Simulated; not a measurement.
# CaHg: which structure is lowest, part 2 of 3

Which of 2 starting structures gives the lowest energy for CaHg? Each is relaxed alike.

DFT PBE, scalar-relativistic, plane waves, PAW. The steps go on from the part before.

## Step 6: Rough relaxation on the coarse mesh (candidate B)

input.yaml

```yaml
crystal:
  lattice:
    - [3.9064843177, 0.0, 0.0]
    - [-1.9532421589, 3.3831146587, 0.0]
    - [0.0, 0.0, 3.8101839902]
  atoms:
    - { symbol: Ca, position: [0.0, 0.0, 0.0] }
    - { symbol: Hg, position: [0.6666666667, 0.3333333333, 0.5] }
basis:
  ecutwfc: 420
kpoints:
  mp_grid: { grid: [6, 6, 4] }
hamiltonian:
  xc: pbe
scf:
  occupations: { method: gaussian, width: 0.1 }
  lower_state_search: "off"
output:
  forces: true
  stress: true
  eigenvalues: true
relax:
  adjacent_minimum: "off"
  f_tol: 0.04
  max_steps: 70
  cell: { stress_tol: 0.4 }
```

Started as:

```bash
dft run input.yaml --threads 1 --pin off --max-ram 2560MiB --backend cpu --events-out ev --progress --plain --runs-dir out
```

The log of the run:

```text
Warning: RAYON_NUM_THREADS=1 ignored (pool sized by the plan → 1); use --threads N
Engine: dft, x86_64-unknown-linux-gnu
Pseudopotentials: kind: paw
Pseudopotential: Ca, paw, valence charge 10, recommended cutoff 420 eV (normal), Ca.paw
Pseudopotential: Hg, paw, valence charge 20, recommended cutoff 420 eV (normal), Hg.paw
Functional definition: PBE
  parameter kappa = 0.804
  parameter beta = 0.06672455060314922
  exchange = pbe_x(kappa = kappa, mu = beta*pi^2/3)
  correlation = pbe_c(beta = beta)
Crystal: 2 atoms, lattice volume = 50.356 Å³
Basis set: ecut = 420 eV, 1009 PW (Γ), exchange–correlation on 54×54×54 points (8 copies of the dense FFT grid, shifted against one another)
Bands: 19, of which v1, the nominal top of the filled ones, is band 15 counted from 1 (14 counted from 0)
Symmetry: 12 space group operations
Space group: P-6m2 (ITA 187), of the structure as read, at distance tolerance 3.7e-5 Å
k-points: 21 of 144 (time reversal used)
Non-local potential: Ca, projectors of the file, l = 0: 3, l = 1: 2, l = 2: 2
Non-local potential: Hg, projectors of the file, l = 0: 3, l = 1: 2, l = 2: 2, l = 3: 1
PAW form: soft (Blöchl's): semilocal exchange-correlation on the pseudo side does not see the compensation charge
PAW one-centre angular grid: Ca, 110 points (default); XC on 64 Gauss nodes
PAW one-centre angular grid: Hg, 590 points (default); XC on 64 Gauss nodes
Initial density: superposition of atomic densities (neutral atoms: chi_scale 0, normalization atom), corrected by the library's trained network
Initial wavefunctions: pseudopotential atomic-orbital guess
Functional: x = pbe(κ = 0.804, μ = 0.2195149727645171), c = pbe(β = 0.06672455060314922)
SCF iter   1: F=—  HF=-15630.805742 eV  |F-HF|=—  |Δ(HF+E_count)|=         —  Δρ=1.92e-3  dr2=2.99e-3  ethr=1.77e-3  ⟨swp⟩=6.1  Hψ=2065  notcnv=0
preconditioner: auto → Kerker (q_TF=auto, 2.503 Å⁻¹)  [metal: Δε(μ)=0.063 eV  Ē_g=13.611 eV  σ=0.100 eV  W_gap=0.32  n_scr=20 (ndim 8)  ℏωp=23.4 eV  f_vac=0.000  D(μ)=0.93/eV (n_scr^D=2)]
SCF iter   2: F=—  HF=-15630.805690 eV  |F-HF|=—  |Δ(HF+E_count)|=   5.16e-5  Δρ=1.24e-3  dr2=1.52e-3  ethr=9.97e-6  ⟨swp⟩=1.9  Hψ=665  notcnv=0
SCF iter   3: F=—  HF=-15630.805425 eV  |F-HF|=—  |Δ(HF+E_count)|=   2.65e-4  Δρ=5.39e-4  dr2=1.78e-4  ethr=5.08e-6  ⟨swp⟩=2.0  Hψ=546  notcnv=0
SCF iter   4: F=—  HF=-15630.805392 eV  |F-HF|=—  |Δ(HF+E_count)|=   3.27e-5  Δρ=2.36e-4  dr2=4.26e-5  ethr=5.93e-7  ⟨swp⟩=2.0  Hψ=693  notcnv=0
SCF iter   5: F=—  HF=-15630.805380 eV  |F-HF|=—  |Δ(HF+E_count)|=   1.23e-5  Δρ=9.96e-5  dr2=8.92e-6  ethr=1.42e-7  ⟨swp⟩=2.3  Hψ=621  notcnv=0
SCF iter   6: F=—  HF=-15630.805378 eV  |F-HF|=—  |Δ(HF+E_count)|=   1.78e-6  Δρ=2.93e-5  dr2=9.19e-7  ethr=2.97e-8  ⟨swp⟩=2.0  Hψ=540  notcnv=0
SCF iter   7: F=—  HF=-15630.805378 eV  |F-HF|=—  |Δ(HF+E_count)|=   1.55e-7  Δρ=1.50e-5  dr2=1.81e-7  ethr=3.06e-9  ⟨swp⟩=2.0  Hψ=441  notcnv=0
SCF iter   8: F=-15630.805378 eV  HF=-15630.805378 eV  |F-HF|=5.17e-9  |Δ(HF+E_count)|=   5.06e-8  Δρ=3.26e-6  dr2=9.10e-9  ethr=3.33e-10  ⟨swp⟩=4.4  Hψ=1317  notcnv=0
SCF 1 converged in 8 iterations: F = -15630.805378 eV  dr2 = 9.10e-9
relax step   1: F+E_penalty+E_count = -15630.80537800 eV  Δ(F+E_penalty+E_count) = +0.000e0 eV  max|allowed force component| = 4.163e-17 eV/Å  Δτ_max = 0.0000 Å  P = +10.437 GPa  Ω = 50.356 Å³  (8 SCF iters, dr2 threshold 1.00e-7 eV, accepted)
Crystal: 2 atoms, lattice volume = 56.954 Å³
Basis set: ecut = 420 eV, 1117 PW (Γ), exchange–correlation on 54×54×54 points (8 copies of the dense FFT grid, shifted against one another)
Initial density: handed on by an earlier stage of this run
Initial wavefunctions: those handed on with the density
iter 1 solved again at ethr=4.39e-4 eV; its pass at ethr=3.10e-3 eV (dr2=1.32e-1 eV) is discarded
SCF iter   1: F=—  HF=-15631.130868 eV  |F-HF|=—  |Δ(HF+E_count)|=         —  Δρ=1.01e-2  dr2=1.38e-1  ethr=4.39e-4  ⟨swp⟩=1.0  Hψ=2248  notcnv=0
preconditioner: auto → Kerker (q_TF=auto, 2.452 Å⁻¹)  [metal: Δε(μ)=0.079 eV  Ē_g=13.611 eV  σ=0.100 eV  W_gap=0.39  n_scr=20 (ndim 8)  ℏωp=22.0 eV  f_vac=0.000  D(μ)=0.71/eV (n_scr^D=0)]
SCF iter   2: F=—  HF=-15631.095909 eV  |F-HF|=—  |Δ(HF+E_count)|=   3.50e-2  Δρ=5.35e-3  dr2=4.41e-2  ethr=4.39e-4  ⟨swp⟩=2.9  Hψ=618  notcnv=0
SCF iter   3: F=—  HF=-15631.080213 eV  |F-HF|=—  |Δ(HF+E_count)|=   1.57e-2  Δρ=1.81e-3  dr2=4.02e-3  ethr=1.47e-4  ⟨swp⟩=2.0  Hψ=643  notcnv=0  defer=2
SCF iter   4: F=—  HF=-15631.078906 eV  |F-HF|=—  |Δ(HF+E_count)|=   1.31e-3  Δρ=4.58e-4  dr2=1.78e-4  ethr=1.34e-5  ⟨swp⟩=2.5  Hψ=550  notcnv=0  defer=2
SCF iter   5: F=—  HF=-15631.078878 eV  |F-HF|=—  |Δ(HF+E_count)|=   2.75e-5  Δρ=1.72e-4  dr2=2.25e-5  ethr=5.92e-7  ⟨swp⟩=2.1  Hψ=558  notcnv=0  defer=2
SCF iter   6: F=—  HF=-15631.078876 eV  |F-HF|=—  |Δ(HF+E_count)|=   2.37e-6  Δρ=4.28e-5  dr2=1.90e-6  ethr=7.51e-8  ⟨swp⟩=2.0  Hψ=546  notcnv=0  defer=2
SCF iter   7: F=—  HF=-15631.078876 eV  |F-HF|=—  |Δ(HF+E_count)|=   2.91e-7  Δρ=1.60e-5  dr2=2.17e-7  ethr=6.35e-9  ⟨swp⟩=2.0  Hψ=440  notcnv=0  defer=2
SCF iter   8: F=-15631.078876 eV  HF=-15631.078876 eV  |F-HF|=4.29e-9  |Δ(HF+E_count)|=   2.96e-8  Δρ=4.16e-6  dr2=1.17e-8  ethr=6.67e-10  ⟨swp⟩=4.7  Hψ=1370  notcnv=0
SCF 2 converged in 8 iterations: F = -15631.078876 eV  dr2 = 1.17e-8
relax step   2: F+E_penalty+E_count = -15631.07887641 eV  Δ(F+E_penalty+E_count) = -2.735e-1 eV  max|allowed force component| = 2.776e-17 eV/Å  Δτ_max = 0.0000 Å  P = +3.368 GPa  Ω = 56.954 Å³  energy of the carried Pulay correction = -1.109e-3 eV  (8 SCF iters, dr2 threshold 2.00e-7 eV, accepted)
Crystal: 2 atoms, lattice volume = 60.654 Å³
Basis set: ecut = 420 eV, 1177 PW (Γ), exchange–correlation on 54×54×54 points (8 copies of the dense FFT grid, shifted against one another)
iter 1 solved again at ethr=1.11e-4 eV; its pass at ethr=3.10e-3 eV (dr2=3.32e-2 eV) is discarded
SCF iter   1: F=—  HF=-15631.142005 eV  |F-HF|=—  |Δ(HF+E_count)|=         —  Δρ=4.92e-3  dr2=3.46e-2  ethr=1.11e-4  ⟨swp⟩=1.0  Hψ=2183  notcnv=0
preconditioner: auto → Resta (q_TF=auto, 2.426 Å⁻¹)  ε∞=5.4  [insulator: Δε(μ)=0.121 eV  Ē_g=8.484 eV  σ=0.100 eV  W_gap=0.60  n_scr=20 (ndim 8)  ℏωp=17.8 eV  f_vac=0.000  D(μ)=1.13/eV (n_scr^D=8)  ε∞_Penn≈5.4]
SCF iter   2: F=—  HF=-15631.131682 eV  |F-HF|=—  |Δ(HF+E_count)|=   1.03e-2  Δρ=2.09e-3  dr2=6.12e-3  ethr=1.11e-4  ⟨swp⟩=2.0  Hψ=625  notcnv=0
SCF iter   3: F=—  HF=-15631.129480 eV  |F-HF|=—  |Δ(HF+E_count)|=   2.20e-3  Δρ=7.92e-4  dr2=5.50e-4  ethr=2.04e-5  ⟨swp⟩=2.6  Hψ=572  notcnv=0
SCF iter   4: F=—  HF=-15631.129314 eV  |F-HF|=—  |Δ(HF+E_count)|=   1.66e-4  Δρ=1.30e-4  dr2=1.41e-5  ethr=1.83e-6  ⟨swp⟩=2.1  Hψ=568  notcnv=0
SCF iter   5: F=—  HF=-15631.129311 eV  |F-HF|=—  |Δ(HF+E_count)|=   3.06e-6  Δρ=3.88e-5  dr2=1.21e-6  ethr=4.69e-8  ⟨swp⟩=2.7  Hψ=595  notcnv=0
SCF iter   6: F=-15631.129312 eV  HF=-15631.129312 eV  |F-HF|=6.79e-9  |Δ(HF+E_count)|=   2.32e-7  Δρ=9.16e-6  dr2=8.35e-8  ethr=6.67e-10  ⟨swp⟩=5.7  Hψ=1733  notcnv=0
SCF 3 converged in 6 iterations: F = -15631.129312 eV  dr2 = 8.35e-8
relax step   3: F+E_penalty+E_count = -15631.12931154 eV  Δ(F+E_penalty+E_count) = -5.044e-2 eV  max|allowed force component| = 3.932e-17 eV/Å  Δτ_max = 0.0000 Å  P = +0.841 GPa  Ω = 60.654 Å³  energy of the carried Pulay correction = -1.673e-3 eV  (6 SCF iters, dr2 threshold 2.00e-7 eV, accepted)
[... 11 lines left out ...]
relax step   4: F+E_penalty+E_count = -15631.13672504 eV  Δ(F+E_penalty+E_count) = -7.413e-3 eV  max|allowed force component| = 3.238e-17 eV/Å  Δτ_max = 0.0000 Å  P = +0.049 GPa  Ω = 62.006 Å³  energy of the carried Pulay correction = -1.869e-3 eV  (6 SCF iters, dr2 threshold 2.00e-7 eV, accepted)
[... 11 lines left out ...]
relax step   5: F+E_penalty+E_count = -15631.14397249 eV  Δ(F+E_penalty+E_count) = -7.247e-3 eV  max|allowed force component| = 3.123e-17 eV/Å  Δτ_max = 0.0000 Å  P = -0.320 GPa  Ω = 62.423 Å³  energy of the carried Pulay correction = -1.925e-3 eV  (6 SCF iters, dr2 threshold 2.00e-7 eV, accepted)
[... 10 lines left out ...]
relax step   6: F+E_penalty+E_count = -15631.14515333 eV  Δ(F+E_penalty+E_count) = -1.181e-3 eV  max|allowed force component| = 3.238e-17 eV/Å  Δτ_max = 0.0000 Å  P = -0.656 GPa  Ω = 61.980 Å³  energy of the carried Pulay correction = -1.854e-3 eV  (6 SCF iters, dr2 threshold 2.00e-7 eV, accepted)
[... 10 lines left out ...]
relax step   7: F+E_penalty+E_count = -15631.14982104 eV  Δ(F+E_penalty+E_count) = -4.668e-3 eV  max|allowed force component| = 1.156e-17 eV/Å  Δτ_max = 0.0000 Å  P = +0.222 GPa  Ω = 60.790 Å³  energy of the carried Pulay correction = -1.683e-3 eV  (5 SCF iters, dr2 threshold 2.00e-7 eV, accepted)
[... 10 lines left out ...]
relax step   8: F+E_penalty+E_count = -15631.15821029 eV  Δ(F+E_penalty+E_count) = -8.389e-3 eV  max|allowed force component| = 1.156e-17 eV/Å  Δτ_max = 0.0000 Å  P = +0.486 GPa  Ω = 60.790 Å³  stress off target by 9.13e-1 GPa  SCF on the basis re-selected at this cell (its energy is not comparable with the rows above)  (5 SCF iters)
[... 11 lines left out ...]
relax step   9: F+E_penalty+E_count = -15631.16058867 eV  Δ(F+E_penalty+E_count) = -2.378e-3 eV  max|allowed force component| = 1.156e-17 eV/Å  Δτ_max = 0.0000 Å  P = +0.121 GPa  Ω = 61.420 Å³  energy of the carried Pulay correction = -9.937e-5 eV  (5 SCF iters, dr2 threshold 2.00e-7 eV, accepted)
iter 1 solved again at ethr=1.52e-7 eV; its pass at ethr=3.10e-3 eV (dr2=4.55e-5 eV) is discarded
SCF iter   1: F=—  HF=-15631.160577 eV  |F-HF|=—  |Δ(HF+E_count)|=         —  Δρ=1.35e-4  dr2=2.92e-7  ethr=1.52e-7  ⟨swp⟩=3.0  Hψ=3070  notcnv=0
preconditioner: auto → Resta (q_TF=auto, 2.421 Å⁻¹)  ε∞=5.8  [insulator: Δε(μ)=0.196 eV  Ē_g=8.123 eV  σ=0.100 eV  W_gap=0.51  n_scr=20 (ndim 8)  ℏωp=17.7 eV  f_vac=0.000  D(μ)=1.03/eV (n_scr^D=2)  ε∞_Penn≈5.8]
SCF iter   2: F=—  HF=-15631.160648 eV  |F-HF|=—  |Δ(HF+E_count)|=   7.08e-5  Δρ=6.83e-5  dr2=8.89e-8  ethr=9.73e-10  ⟨swp⟩=2.0  Hψ=594  notcnv=0
SCF iter   3: F=—  HF=-15631.160677 eV  |F-HF|=—  |Δ(HF+E_count)|=   2.96e-5  Δρ=1.81e-6  dr2=3.01e-9  ethr=2.96e-10  ⟨swp⟩=2.0  Hψ=595  notcnv=0
SCF iter   4: F=-15631.160677 eV  HF=-15631.160677 eV  |F-HF|=2.55e-11  |Δ(HF+E_count)|=   5.30e-9  Δρ=6.97e-7  dr2=4.26e-10  ethr=4.27e-12  ⟨swp⟩=5.0  Hψ=1590  notcnv=0
SCF 10 converged in 4 iterations: F = -15631.160677 eV  dr2 = 4.26e-10
relax step  10: F+E_penalty+E_count = -15631.16067716 eV  Δ(F+E_penalty+E_count) = -8.850e-5 eV  max|allowed force component| = 1.156e-17 eV/Å  Δτ_max = 0.0000 Å  P = +0.120 GPa  Ω = 61.420 Å³  stress off target by 2.95e-1 GPa  SCF on the basis re-selected at this cell (its energy is not comparable with the rows above)  (4 SCF iters)
basis re-selected at this cell: Δ(F+E_penalty+E_count) = -8.850e-5 eV, ΔP = -0.001 GPa vs the last step (what re-selecting the basis moved, of the pressure what is left beyond the Pulay correction that the steps carried, after the strain that the cell walked since its last selection, with what the two solves' SCF thresholds leave and, on support functions, any second-order correction that the steps lacked; it is no measure of the basis error at this ecutwfc). This SCF's stress stands 2.95e-1 GPa from its target on what of the cell is left free (relax.cell.stress_tol is 4.00e-1 GPa) and its largest allowed force component is 1.16e-17 eV/Å (relax.f_tol is 4.00e-2 eV/Å): within both
SCF converged after 4 iterations
Free energy (F): -15631.160677 eV
Harris-Foulkes:  -15631.160677 eV  (|F-HF|=2.55e-11)
Internal energy: -15631.155527 eV  (E = F + TS)
E sigma→0 (E₀):  -15631.158102 eV
Entropy (-TS):   -0.005150 eV (-2.575 meV/atom)
Fermi energy:    9.038661 eV
--- Per-component energies (eV) ---
  E_band       = -639.403729
  E_kinetic    = 881.505450
  E_local      = -3979.433848  (includes V_loc(G=0)·N_el)
  E_nonlocal   = 134.203849
  E_hartree    = 1632.198697
  E_xc         = -357.985251
  E_vxc        = -433.846276  (∫ρ·V_xc dr)
  E_paw        = -10802.350293  (= ΣΔE_a)
  E_vpaw       = -506.230943  (= ΣTr[D̂ρ^β])
  E_aug_tail   = 0.000919  (compensation charges beyond the density's cutoff)
  E_ewald      = -3139.295051
  E_smearing   = -0.005150  (= −TS)
  E_closure    = -0.000000  (closes the sum)
  Σ components = -15631.160677   (vs F -15631.160677, Δ=0.00e0)
--- Forces (eV/Å), atoms counted from 1 ---
  atom   1  Ca     0.00000000     0.00000000    -0.00000000
  atom   2  Hg     0.00000000    -0.00000000    -0.00000000
  max |Σ_I F_I| component: 3.24e-17 eV/Å
--- Stress (GPa, compression-positive) ---
        0.032386      -0.000000      -0.000000
       -0.000000       0.032386      -0.000000
       -0.000000      -0.000000       0.295198
  P = ⅓ Tr σ = 0.1200 GPa (1.200 kbar)
--- Band table (eV; the first three rows and the last of 21) ---
  k-point 0: bands = ["-106.1108", "-54.5545", "-54.5181", "-54.5181", "-32.4661", "-13.4797", "-13.4258", "-13.4258", "1.8035", "2.0432", "2.0432", "2.0776", "2.0776", "2.3887", "10.2791", "11.1260", "11.4019", "11.4019", "12.9414"]
  k-point 1: bands = ["-106.1108", "-54.5546", "-54.5181", "-54.5181", "-32.4655", "-13.4936", "-13.4254", "-13.4254", "1.8756", "2.0208", "2.0208", "2.0702", "2.0702", "2.8740", "8.0080", "11.6580", "11.6580", "12.0691", "12.7740"]
  k-point 2: bands = ["-106.1108", "-54.5547", "-54.5181", "-54.5181", "-32.4650", "-13.5075", "-13.4249", "-13.4249", "1.9375", "2.0161", "2.0161", "2.0449", "2.0449", "3.6852", "6.3106", "12.0927", "12.0927", "12.4461", "12.4461"]
  k-point 20: bands = ["-106.1107", "-54.5545", "-54.5189", "-54.5188", "-32.4571", "-13.4892", "-13.4889", "-13.4864", "1.9013", "1.9390", "2.1349", "2.1576", "2.1798", "5.5697", "8.8821", "8.9280", "10.1297", "10.7017", "13.0964"]
--- Relaxed structure (8 steps of the walk, 8 accepted, 2 SCFs on fresh bases) ---
  F+E_penalty+E_count = -15631.16067716 eV   max|allowed force component| = 1.156e-17 eV/Å   (the final SCF, on the basis selected at the relaxed cell)
  cell:  # Å, volume = 61.4199 Å³
    - [3.9842112794157125, 2.944182352563644e-11, -1.2475923792229664e-17]
    - [-1.9921056397333536, 3.450428182003786, 6.237961896194675e-18]
    - [-1.2168374740459686e-17, 2.6495711529358127e-33, 4.467801845562066]
  atoms:
    - { symbol: Ca, position: [-2.7755575615628914e-17, -1.3662652120256304e-33, -1.5164070417655673e-34] }
    - { symbol: Hg, position: [0.6666666666666666, 0.3333333333333333, 0.49999999999999994] }
```

It took 20 s on 1 thread of Intel Xeon Platinum 8488C (Sapphire Rapids), shared host; peak memory 0.36 GiB.

Relaxation path:

```
step  energy from step 1 (eV/cell)  largest force component (eV/Å)  pressure (GPa)  volume (Å³)
   1                        0.0000                          0.0000           10.44        50.36
   2                       -0.2735                          0.0000            3.37        56.95
   3                       -0.3239                          0.0000            0.84        60.65
   4                       -0.3313                          0.0000            0.05        62.01
   5                       -0.3386                          0.0000           -0.32        62.42
   6                       -0.3398                          0.0000           -0.66        61.98
   7                       -0.3444                          0.0000            0.22        60.79
   8                       -0.3528                          0.0000            0.49        60.79
   9                       -0.3552                          0.0000            0.12        61.42
  10                       -0.3553                          0.0000            0.12        61.42
```

Step 1 is the start. Steps 8, 10 each repeat the geometry before them on a plane-wave basis chosen anew, so the energy can jump there without any move.

|  | before | after | change |
| --- | --- | --- | --- |
| a (Å) | 3.906 | 3.984 | +2.0 % |
| b (Å) | 3.906 | 3.984 | +2.0 % |
| c (Å) | 3.810 | 4.468 | +17.3 % |
| volume (Å³/atom) | 25.18 | 30.71 | +22.0 % |
| shortest distance (Å) | 2.952 | 3.206 | +8.6 % |
| space group (0.01 Å) | P-6m2 | P-6m2 | same |

Forces and stress were held to the start's 12 operations: a distortion of lower symmetry was not tested.

[end of part 2 of 3]
